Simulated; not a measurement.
# AlGa₃N₄: two normal modes frozen in

A grid of calculations on AlGa3N4 (P-43m, No. 215; 8 atoms in the cell), to see where the energy is lowest and how it rises around there.

Program: an electronic-structure code. Level of theory: DFT PBE, scalar-relativistic, plane waves, PAW. These are calculated values, not measurements.

9 further runs of the same task are left out: 9 set aside as unsound or not needed. Runs told in other sessions of the task aren't counted.

### Step 1. The starting structure

The structure is cubic, space group P-43m (No. 215). The conventional cell has a = 4.511 Å, b = 4.511 Å, c = 4.511 Å, α = 90.00°, β = 90.00°, γ = 90.00°. Around Al (site symmetry -43m) lie 4 N at 1.91 Å. Ga (site symmetry -42m) has 4 N at 1.97 Å in its first shell of neighbours. N (site symmetry 3m) has 1 Al at 1.91 Å and 3 Ga at 1.97 Å in its first shell of neighbours.

As a file:

```xyz
8
Lattice="4.5114 0.0000 0.0000 0.0000 4.5114 0.0000 0.0000 0.0000 4.5114" Properties=species:S:1:pos:R:3 pbc="T T T"
Al    0.0000    0.0000    0.0000
Ga    2.2557    2.2557    0.0000
Ga    2.2557    0.0000    2.2557
Ga    0.0000    2.2557    2.2557
N     3.4097    3.4097    1.1018
N     3.4097    1.1018    3.4097
N     1.1018    3.4097    3.4097
N     1.1018    1.1018    1.1018
```

It goes back to an entry of the Materials Project, which need not be the stable form.

This cell was relaxed beforehand with the same method: volume 11.48 Å³/atom, gap on the mesh 2.15 eV.

### Step 2. Harmonic modes of this cell

The input, input.yaml:

```yaml
crystal:
  lattice:
    - [4.5114408776, 0.0, 0.0]
    - [0.0, 4.5114408776, 0.0]
    - [0.0, 0.0, 4.5114408776]
  atoms:
    - { symbol: Al, position: [0.0, 0.0, 0.0] }
    - { symbol: Ga, position: [0.5, 0.5, 0.0] }
    - { symbol: Ga, position: [0.5, 0.0, 0.5] }
    - { symbol: Ga, position: [0.0, 0.5, 0.5] }
    - { symbol: "N", position: [0.755779768, 0.755779768, 0.244220232] }
    - { symbol: "N", position: [0.755779768, 0.244220232, 0.755779768] }
    - { symbol: "N", position: [0.244220232, 0.755779768, 0.755779768] }
    - { symbol: "N", position: [0.244220232, 0.244220232, 0.244220232] }
basis:
  ecutwfc: 520.0
kpoints:
  mp_grid: { grid: [6, 6, 6] }
hamiltonian:
  xc: pbe
  pseudopotentials: { kind: paw, paw: { folder: soft_1 } }
scf:
  occupations: { method: gaussian, width: 0.05 }
output:
  eigenvalues: true
phonons:
  method: fd
  supercell: [1, 1, 1]
  amplitude: 0.02
  eigenvectors: true
  dielectric: false
```

On the command line:

```bash
$ dft run input.yaml --threads 2 --pin off --max-ram 4096MiB --backend cpu --events-out ev --progress --plain --runs-dir out
```

The program printed (excerpt; [...] marks lines left out):

```text
Warning: RAYON_NUM_THREADS=2 ignored (pool sized by the plan → 2); use --threads N
[...]
Pseudopotentials: kind: paw
Pseudopotential: Al, paw, valence charge 3, recommended cutoff 420 eV (normal), <dir>
Pseudopotential: Ga, paw, valence charge 13, recommended cutoff 420 eV (normal), <dir>
Pseudopotential: N, paw, valence charge 5, recommended cutoff 420 eV (normal), <dir>
Functional definition: PBE
[...]
Crystal: 8 atoms, lattice volume = 91.822 Å³
Basis set: ecut = 520 eV, 2517 PW (Γ), exchange–correlation on 72×72×72 points (8 copies of the dense FFT grid, shifted against one another)
Bands: 39, of which v1, the nominal top of the filled ones, is band 31 counted from 1 (30 counted from 0)
Symmetry: 24 space group operations
[...]
--- Phonons: 4 displaced members + reference (amplitude 0.02 Å, Σ member SCF iterations 33) ---
  symmetry images taken by strict's conditions (phonons.symmetry_images: auto; settled by no image being taken that strict refuses)
  ASR residual: 7.960e-3 → 0.000e0 eV/Å²; symmetrization residual: 2.099e-3 eV/Å²
  largest component of a force at the reference: 4.6e-4 eV/Å
  ASR residual per site (eV/Å²): 2.58e-4 7.96e-3 7.96e-3 7.96e-3 4.10e-3 4.10e-3 4.10e-3 4.10e-3
  Γ frequencies (cm⁻¹): 0.00 0.00 0.00 186.39 186.39 186.39 229.86 229.86 229.86 401.19 401.19 401.19 540.81 540.81 540.81 573.76 573.76 573.76 631.74 631.74 631.74 651.81 651.81 677.08
  density of states and harmonic sums: on the 14×14×14 q-mesh, interpolated from the force constants of a 1×1×1 supercell (no non-analytic term)
  largest difference from the sums on the solved wave vectors: F 4.05e-1 eV, S 6.64e-4 and C_V 2.58e-4 eV/K
[...]
```

Run time: 2.3 min. Hardware: 2 threads of Arm Neoverse N1, shared host; peak memory 0.67 GiB.

Wavenumbers in cm⁻¹, from the file of eigenvectors (i: imaginary; no LO–TO term): 1: 0, 2: 0, 3: 0, 4: 186, 5: 186, 6: 186, 7: 230, 8: 230, 9: 230, 10: 401, 11: 401, 12: 401, 13: 541, 14: 541, 15: 541, 16: 574, 17: 574, 18: 574, 19: 632, 20: 632, 21: 632, 22: 652, 23: 652, 24: 677. Three modes near zero are the rigid translations.

### Step 3. Setting up the map

The energy is mapped over two normal modes frozen in (zone-centre modes of the cell shown).

- amplitude of mode 4 (186 cm⁻¹), largest displacement: 7 values from −0.251 to 0.251 Å
- amplitude of mode 15 (541 cm⁻¹), largest displacement: 7 values from −0.06 to 0.06 Å

Nothing else is relaxed (the cell and all other modes fixed). Energies count from the relaxed high-symmetry cell. Points are written as (first, second).

Displacement patterns for an amplitude of 1 (Å):

| atom | x1 | y1 | z1 | x2 | y2 | z2 |
| --- | --- | --- | --- | --- | --- | --- |
| Al1 | 0.000 | 0.000 | 0.000 | 0.000 | 0.000 | -0.444 |
| Ga2 | 1.000 | 0.000 | 0.000 | 0.000 | 0.000 | -0.261 |
| Ga3 | -1.000 | 0.000 | 0.000 | 0.000 | 0.000 | -0.114 |
| Ga4 | 0.000 | 0.000 | 0.000 | 0.000 | 0.000 | -0.114 |
| N5 | 0.000 | 0.293 | 0.293 | 0.401 | 0.400 | 0.823 |
| N6 | 0.000 | -0.293 | -0.293 | -0.401 | 0.400 | 0.823 |
| N7 | 0.000 | -0.293 | 0.293 | 0.400 | -0.402 | 0.823 |
| N8 | 0.000 | 0.293 | -0.293 | -0.401 | -0.401 | 0.824 |

Below, 8 of the grid's runs; all are launched alike.

### Step 4. The run at (−0.251 Å, −0.02 Å)

The input, input.yaml:

```yaml
crystal:
  lattice:
    - [4.5114408776, 0.0, 0.0]
    - [0.0, 4.5114408776, 0.0]
    - [0.0, 0.0, 4.5114408776]
  atoms:
    - { symbol: Al, position: [-4.692e-07, -1.6191e-06, 0.001967964] }
    - { symbol: Ga, position: [0.4443635523, 0.4999996746, 0.001159013] }
    - { symbol: Ga, position: [0.5556362064, -9.535e-07, 0.5005053162] }
    - { symbol: Ga, position: [-2.763e-07, 0.4999994928, 0.5005066962] }
    - { symbol: "N", position: [0.7540026091, 0.7377263481, 0.2242937338] }
    - { symbol: "N", position: [0.7575586671, 0.2587256615, 0.7684104246] }
    - { symbol: "N", position: [0.2424459435, 0.7738391927, 0.735850293] }
    - { symbol: "N", position: [0.2459962607, 0.2297208074, 0.2568479118] }
basis:
  ecutwfc: 520.0
kpoints:
  mp_grid: { grid: [6, 6, 6] }
hamiltonian:
  xc: pbe
  pseudopotentials: { kind: paw, paw: { folder: soft_1 } }
scf:
  occupations: { method: gaussian, width: 0.05 }
output:
  forces: true
  stress: true
  eigenvalues: true
```

On the command line:

```bash
$ dft run input.yaml --threads 2 --pin off --max-ram 4096MiB --backend cpu --events-out ev --progress --plain --runs-dir out
```

The program printed (excerpt; [...] marks lines left out):

```text
Warning: RAYON_NUM_THREADS=2 ignored (pool sized by the plan → 2); use --threads N
[...]
[... 5 set-up lines as earlier in the session ...]
[...]
Crystal: 8 atoms, lattice volume = 91.822 Å³
[...]
  atom   5  N      0.04471243     0.31405567     0.40279888
  atom   6  N     -0.11435658    -0.09282159     0.06882256
  atom   7  N      0.17944233    -0.29551831     0.45585885
  atom   8  N     -0.10967454     0.01782145     0.07070684
[...]
--- Stress (GPa, compression-positive) ---
       -1.705581       0.921263      -0.129702
        0.921259       0.644271      -0.015199
       -0.129695      -0.015103       0.581281
  P = ⅓ Tr σ = -0.1600 GPa (-1.600 kbar)
--- Band table (eV; the first three rows and the last of 112) ---
[...]
```

It took 60 s on 2 threads of Arm Neoverse N1, shared host; peak memory 0.62 GiB.

On the map this point reads 0.60 eV.

### Step 5. The run at (−0.251 Å, −0.06 Å)

The input, input.yaml:

```yaml
crystal:
  lattice:
    - [4.5114408776, 0.0, 0.0]
    - [0.0, 4.5114408776, 0.0]
    - [0.0, 0.0, 4.5114408776]
  atoms:
    - { symbol: Al, position: [-1.4076e-06, -4.8572e-06, 0.005903892] }
    - { symbol: Ga, position: [0.4443633111, 0.499998842, 0.0034770391] }
    - { symbol: Ga, position: [0.5556359651, -2.8606e-06, 0.5015173285] }
    - { symbol: Ga, position: [-8.29e-07, 0.4999986602, 0.5015187085] }
    - { symbol: "N", position: [0.7504478342, 0.7341779142, 0.2169986862] }
    - { symbol: "N", position: [0.7611169224, 0.2551789221, 0.7611136825] }
    - { symbol: "N", position: [0.2388970158, 0.7773996363, 0.7285493982] }
    - { symbol: "N", position: [0.2495486688, 0.2332795564, 0.2495453225] }
basis:
  ecutwfc: 520.0
kpoints:
  mp_grid: { grid: [6, 6, 6] }
hamiltonian:
  xc: pbe
  pseudopotentials: { kind: paw, paw: { folder: soft_1 } }
scf:
  occupations: { method: gaussian, width: 0.05 }
output:
  forces: true
  stress: true
  eigenvalues: true
```

On the command line:

```bash
$ dft run input.yaml --threads 2 --pin off --max-ram 4096MiB --backend cpu --events-out ev --progress --plain --runs-dir out
```

The program printed (excerpt; [...] marks lines left out):

```text
Warning: RAYON_NUM_THREADS=2 ignored (pool sized by the plan → 2); use --threads N
[...]
[... 5 set-up lines as earlier in the session ...]
[...]
Crystal: 8 atoms, lattice volume = 91.822 Å³
[...]
  atom   5  N      0.26631444     0.56922459     0.86347706
  atom   6  N     -0.21685783     0.10101250     0.54832592
  atom   7  N      0.41650295    -0.48922929     0.92747605
  atom   8  N     -0.46409341    -0.36204991     0.65496421
[...]
--- Stress (GPa, compression-positive) ---
       -1.181493       2.789530      -0.397468
        2.789519       1.283339      -0.136360
       -0.397447      -0.136273       0.714641
  P = ⅓ Tr σ = 0.2722 GPa (2.722 kbar)
--- Band table (eV; the first three rows and the last of 112) ---
[...]
```

Wall time 59 s (2 threads of Arm Neoverse N1, shared host); peak memory 0.63 GiB.

Energy on the map's scale: 0.72 eV.

### Step 6. The run at (−0.084 Å, 0.00 Å)

The input, input.yaml:

```yaml
crystal:
  lattice:
    - [4.5114408776, 0.0, 0.0]
    - [0.0, 4.5114408776, 0.0]
    - [0.0, 0.0, 4.5114408776]
  atoms:
    - { symbol: Al, position: [0.0, 0.0, 0.0] }
    - { symbol: Ga, position: [0.481447169, 0.5000000303, 0.0] }
    - { symbol: Ga, position: [0.518552831, 0.0, 0.4999997699] }
    - { symbol: Ga, position: [0.0, 0.4999999697, 0.5000002301] }
    - { symbol: "N", position: [0.7557798442, 0.7503512051, 0.2387917453] }
    - { symbol: "N", position: [0.7557796918, 0.2496486602, 0.7612082724] }
    - { symbol: "N", position: [0.2442202905, 0.7612083309, 0.7503512636] }
    - { symbol: "N", position: [0.2442201735, 0.2387918038, 0.2496487187] }
basis:
  ecutwfc: 520.0
kpoints:
  mp_grid: { grid: [6, 6, 6] }
hamiltonian:
  xc: pbe
  pseudopotentials: { kind: paw, paw: { folder: soft_1 } }
scf:
  occupations: { method: gaussian, width: 0.05 }
output:
  forces: true
  stress: true
  eigenvalues: true
```

On the command line:

```bash
$ dft run input.yaml --threads 2 --pin off --max-ram 4096MiB --backend cpu --events-out ev --progress --plain --runs-dir out
```

The program printed (excerpt; [...] marks lines left out):

```text
[...]
SCF converged after 10 iterations
Free energy (F): -13427.888281 eV
[...]
E sigma→0 (E₀):  -13427.888281 eV
Fermi energy:    9.679863 eV
[...]
--- Forces (eV/Å), atoms counted from 1 ---
  atom   1  Al     0.00000000    -0.00000000     0.00000000
  atom   2  Ga     0.74030472     0.00000000    -0.00000000
  atom   3  Ga    -0.74030472     0.00000000     0.00000000
[...]
  atom   5  N     -0.00595452     0.04748554     0.04470603
  atom   6  N     -0.00595452    -0.04748554    -0.04470603
  atom   7  N      0.00595452    -0.04470603     0.04748554
  atom   8  N      0.00595452     0.04470603    -0.04748554
[...]
--- Stress (GPa, compression-positive) ---
       -0.213597       0.000000      -0.000000
        0.000000       0.069606      -0.000020
       -0.000000       0.000020       0.069606
  P = ⅓ Tr σ = -0.0248 GPa (-0.248 kbar)
--- Band table (eV; the first three rows and the last of 44) ---
[...]
```

Run time: 25 s. Hardware: 2 threads of Arm Neoverse N1, shared host; peak memory 0.43 GiB.

Energy on the map's scale: 0.07 eV.

### Step 7. The run at (0.000 Å, −0.02 Å)

The input, input.yaml:

```yaml
crystal:
  lattice:
    - [4.5114408776, 0.0, 0.0]
    - [0.0, 4.5114408776, 0.0]
    - [0.0, 0.0, 4.5114408776]
  atoms:
    - { symbol: Al, position: [-4.692e-07, -1.6191e-06, 0.001967964] }
    - { symbol: Ga, position: [0.4999998794, 0.4999995837, 0.001159013] }
    - { symbol: Ga, position: [0.4999998794, -9.535e-07, 0.5005060062] }
    - { symbol: Ga, position: [-2.763e-07, 0.4999995837, 0.5005060062] }
    - { symbol: "N", position: [0.7540023806, 0.754005551, 0.2405727082] }
    - { symbol: "N", position: [0.7575588956, 0.2424468623, 0.7521313969] }
    - { symbol: "N", position: [0.2424457682, 0.7575599898, 0.7521293206] }
    - { symbol: "N", position: [0.245996436, 0.2459996065, 0.2405689374] }
basis:
  ecutwfc: 520.0
kpoints:
  mp_grid: { grid: [6, 6, 6] }
hamiltonian:
  xc: pbe
  pseudopotentials: { kind: paw, paw: { folder: soft_1 } }
scf:
  occupations: { method: gaussian, width: 0.05 }
output:
  forces: true
  stress: true
  eigenvalues: true
```

On the command line:

```bash
$ dft run input.yaml --threads 2 --pin off --max-ram 4096MiB --backend cpu --events-out ev --progress --plain --runs-dir out
```

The program printed (excerpt; [...] marks lines left out):

```text
Warning: the atoms were moved onto the symmetric positions of the space group found under crystal.symmetry.tolerance 1.0e-5 (fractional; no operation is sought that the atoms, as they stand in a round, miss by more than twice it, and no atom is moved by as much as it), and the run uses [...]
Warning: RAYON_NUM_THREADS=2 ignored (pool sized by the plan → 2); use --threads N
[...]
[... 3 set-up lines as earlier in the session ...]
[...]
  atom   2  Ga     0.00000000     0.00000000    -0.39223668
  atom   3  Ga     0.00000000     0.00000000    -0.17108528
  atom   4  Ga     0.00000000     0.00000000    -0.17108528
  atom   5  N      0.12870996     0.12870996     0.25168088
  atom   6  N     -0.11328208     0.11328208     0.24432953
  atom   7  N      0.11328208    -0.11328208     0.24432953
  atom   8  N     -0.12870996    -0.12870996     0.25168088
[...]
--- Stress (GPa, compression-positive) ---
        0.076701       1.032793      -0.000000
        1.032793       0.076701      -0.000000
       -0.000000      -0.000000       0.012503
  P = ⅓ Tr σ = 0.0553 GPa (0.553 kbar)
--- Band table (eV; the first three rows and the last of 52) ---
[...]
```

It took 30 s on 2 threads of Arm Neoverse N1, shared host; peak memory 0.46 GiB.

That is 0.015 eV from the zero.

### Step 8. Point (−0.251 Å, 0.00 Å)

The input, input.yaml:

```yaml
crystal:
  lattice:
    - [4.5114408776, 0.0, 0.0]
    - [0.0, 4.5114408776, 0.0]
    - [0.0, 0.0, 4.5114408776]
  atoms:
    - { symbol: Al, position: [0.0, 0.0, 0.0] }
    - { symbol: Ga, position: [0.444363673, 0.5000000909, 0.0] }
    - { symbol: Ga, position: [0.555636327, 0.0, 0.49999931] }
    - { symbol: Ga, position: [0.0, 0.4999999091, 0.50000069] }
    - { symbol: "N", position: [0.7557799965, 0.7395005651, 0.2279412575] }
    - { symbol: "N", position: [0.7557795395, 0.2604990311, 0.7720587956] }
    - { symbol: "N", position: [0.2442204073, 0.7720589709, 0.7395007404] }
    - { symbol: "N", position: [0.2442200567, 0.2279414329, 0.2604992065] }
basis:
  ecutwfc: 520.0
kpoints:
  mp_grid: { grid: [6, 6, 6] }
hamiltonian:
  xc: pbe
  pseudopotentials: { kind: paw, paw: { folder: soft_1 } }
scf:
  occupations: { method: gaussian, width: 0.05 }
output:
  forces: true
  stress: true
  eigenvalues: true
```

On the command line:

```bash
$ dft run input.yaml --threads 2 --pin off --max-ram 4096MiB --backend cpu --events-out ev --progress --plain --runs-dir out
```

The program printed (excerpt; [...] marks lines left out):

```text
[...]
SCF converged after 10 iterations
Free energy (F): -13427.365110 eV
[...]
E sigma→0 (E₀):  -13427.365110 eV
Fermi energy:    9.622267 eV
[...]
--- Forces (eV/Å), atoms counted from 1 ---
  atom   1  Al     0.00000000    -0.00000000     0.00000000
  atom   2  Ga     2.09469225     0.00000000    -0.00000000
  atom   3  Ga    -2.09469225     0.00000000     0.00000000
[...]
  atom   5  N     -0.04219614     0.19960970     0.16818909
  atom   6  N     -0.04219614    -0.19960970    -0.16818909
  atom   7  N      0.04219614    -0.16818909     0.19960970
  atom   8  N      0.04219614     0.16818909    -0.19960970
[...]
--- Stress (GPa, compression-positive) ---
       -1.770837       0.000000      -0.000000
        0.000000       0.564741      -0.000049
       -0.000000       0.000049       0.564741
  P = ⅓ Tr σ = -0.2138 GPa (-2.138 kbar)
--- Band table (eV; the first three rows and the last of 44) ---
[...]
```

Wall time 25 s (2 threads of Arm Neoverse N1, shared host); peak memory 0.43 GiB.

That is 0.59 eV from the zero.

### Step 9. The run at (0.000 Å, −0.06 Å)

The input, input.yaml:

```yaml
crystal:
  lattice:
    - [4.5114408776, 0.0, 0.0]
    - [0.0, 4.5114408776, 0.0]
    - [0.0, 0.0, 4.5114408776]
  atoms:
    - { symbol: Al, position: [-1.4076e-06, -4.8572e-06, 0.005903892] }
    - { symbol: Ga, position: [0.4999996381, 0.4999987511, 0.0034770391] }
    - { symbol: Ga, position: [0.4999996381, -2.8606e-06, 0.5015180185] }
    - { symbol: Ga, position: [-8.29e-07, 0.4999987511, 0.5015180185] }
    - { symbol: "N", position: [0.7504476057, 0.7504571171, 0.2332776606] }
    - { symbol: "N", position: [0.7611171509, 0.2389001229, 0.7448346548] }
    - { symbol: "N", position: [0.2388968405, 0.7611204333, 0.7448284259] }
    - { symbol: "N", position: [0.2495488441, 0.2495583555, 0.2332663481] }
basis:
  ecutwfc: 520.0
kpoints:
  mp_grid: { grid: [6, 6, 6] }
hamiltonian:
  xc: pbe
  pseudopotentials: { kind: paw, paw: { folder: soft_1 } }
scf:
  occupations: { method: gaussian, width: 0.05 }
output:
  forces: true
  stress: true
  eigenvalues: true
```

On the command line:

```bash
$ dft run input.yaml --threads 2 --pin off --max-ram 4096MiB --backend cpu --events-out ev --progress --plain --runs-dir out
```

The program printed (excerpt; [...] marks lines left out):

```text
[...]
SCF converged after 10 iterations
Free energy (F): -13427.823245 eV
[...]
E sigma→0 (E₀):  -13427.823245 eV
Fermi energy:    9.760407 eV
[...]
--- Forces (eV/Å), atoms counted from 1 ---
  atom   1  Al    -0.00000000    -0.00000000    -0.76733469
  atom   2  Ga     0.00000000     0.00000000    -1.18555434
  atom   3  Ga     0.00000000     0.00000000    -0.51009666
  atom   4  Ga     0.00000000     0.00000000    -0.51009666
  atom   5  N      0.44226389     0.44226389     0.77289897
  atom   6  N     -0.29527721     0.29527721     0.71363916
  atom   7  N      0.29527721    -0.29527721     0.71363916
  atom   8  N     -0.44226389    -0.44226389     0.77289897
[...]
--- Stress (GPa, compression-positive) ---
        0.675842       3.124591      -0.000000
        3.124591       0.675842      -0.000000
       -0.000000      -0.000000       0.096956
  P = ⅓ Tr σ = 0.4829 GPa (4.829 kbar)
--- Band table (eV; the first three rows and the last of 52) ---
[...]
```

Run time: 28 s. Hardware: 2 threads of Arm Neoverse N1, shared host; peak memory 0.46 GiB.

On the map this point reads 0.13 eV.

(Part 1 of 2 ends here.)
